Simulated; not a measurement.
**GaP: further runs on the relaxed cell**

One table from this session's results is given with a row withheld; the runs are named, their logs left out.

Computed with an electronic-structure code (DFT PBE, scalar-relativistic, plane waves, PAW, unless a step's input says otherwise).

1 further run of the same task is left out (set aside as unsound or not needed).

### Starting point

Symmetry: P6_3mc, No. 186, hexagonal system. The conventional cell has a = 3.881 Å, b = 3.881 Å, c = 6.394 Å, α = 90.00°, β = 90.00°, γ = 120.00°. Ga (site symmetry 3m) has 4 P at 2.38 to 2.39 Å as nearest neighbours. P (site symmetry 3m) has 4 Ga at 2.38 to 2.39 Å as nearest neighbours.

As a file:

```xyz
4
Lattice="3.8811 0.0000 0.0000 -1.9406 3.3611 0.0000 0.0000 0.0000 6.3937" Properties=species:S:1:pos:R:3 pbc="T T T"
Ga    1.9406    1.1204    3.1965
Ga    0.0000    2.2408   -0.0003
P     1.9406    1.1204    5.5884
P     0.0000    2.2408    2.3916
```

It goes back to an entry of the Materials Project, which need not be the stable form.

This cell was relaxed beforehand with the same method: volume 20.85 Å³/atom, gap on the mesh 1.29 eV.

Set-up of the first run:

Input file input.yaml:

```yaml
crystal:
  lattice:
    - [3.8419076718, 0.0, 0.0]
    - [-1.9209538359, 3.3271896428, 0.0]
    - [0.0, 0.0, 6.3290887204]
  atoms:
    - { symbol: Ga, position: [0.6666666667, 0.3333333333, 0.4999501929] }
    - { symbol: Ga, position: [0.3333333333, 0.6666666667, -4.98071e-05] }
    - { symbol: P, position: [0.6666666667, 0.3333333333, 0.8740498071] }
    - { symbol: P, position: [0.3333333333, 0.6666666667, 0.3740498071] }
basis:
  ecutwfc: 420
kpoints:
  mp_grid: { grid: [9, 9, 4] }
hamiltonian:
  xc: pbe
scf:
  occupations: { method: gaussian, width: 0.02 }
output:
  forces: true
  stress: true
  eigenvalues: true
relax:
  adjacent_minimum: "off"
  f_tol: 0.01
  max_steps: 30
  cell: { stress_tol: 0.1, fix: [volume] }
```

Command:

```console
> dft run input.yaml --threads 1 --pin off --max-ram 2560MiB --backend cpu --events-out ev --progress --plain --runs-dir out
```

Among the steps run: The cell scaled to 0.97 of its volume; Point at V/V0 = 1.03; The cell scaled to 0.94 of its volume; Point at V/V0 = 1.06; Point at V/V0 = 0.91; Point at V/V0 = 1.10; The cell scaled to 0.88 of its volume.

One table of the session follows, with a row left open; its other results are not shown here.

It belongs to the step «Equation of state». 

| volume (Å³/atom) | energy above the lowest point (meV/atom) | pressure (GPa) | gap on the mesh (eV) |
| --- | --- | --- | --- |
| 18.349 | 91.3 | 13.07 | 1.41 |
| 18.975 | 48.5 | 8.97 | 1.47 |
| 19.600 | 20.4 | 5.49 | 1.46 |
| 20.226 | ? | ? | ? |
| 20.851 | 0.0 | 0.04 | 1.29 |
| 21.477 | 4.1 | -2.08 | 1.21 |
| 22.102 | 15.8 | -3.87 | 1.13 |
| 22.936 | 41.3 | -5.83 | 0.85 |

Q: Estimate the row for volume (Å³/atom) = 20.226 from the others.

Worked estimate for «energy above the lowest point (meV/atom)». A straight line through the neighbours (19.600, 20.4) and (20.851, 0.0) gives 20.4 + (0.0 − 20.4) × (20.226 − 19.600) / (20.851 − 19.600) = 10.2; a parabola fitted to 4 rows on both sides gives 4.8.

**Answer.** energy above the lowest point (meV/atom): 4.9; pressure (GPa): 2.54; gap on the mesh (eV): 1.37. In «energy above the lowest point (meV/atom)» the line misses by +5.3 and the parabola by -0.1.

Caveats from the session: The gap on the mesh goes from 1.41 eV at the smallest volume to 0.85 eV at the largest, through a peak of 1.47 eV between.

Time and hardware: 9 of the runs behind this (inputs of 4 atoms) took 15 s to 3 min of wall time each (median 19 s), on one thread of Arm Neoverse V2. Among them: PBE fixed-volume relaxation (7 runs), 15 to 22 s each; PBE cell relaxation, 31 s. The times give a sense of scale, and aren't a controlled comparison. The hosts were shared, so the times are rough. The program was a development build.
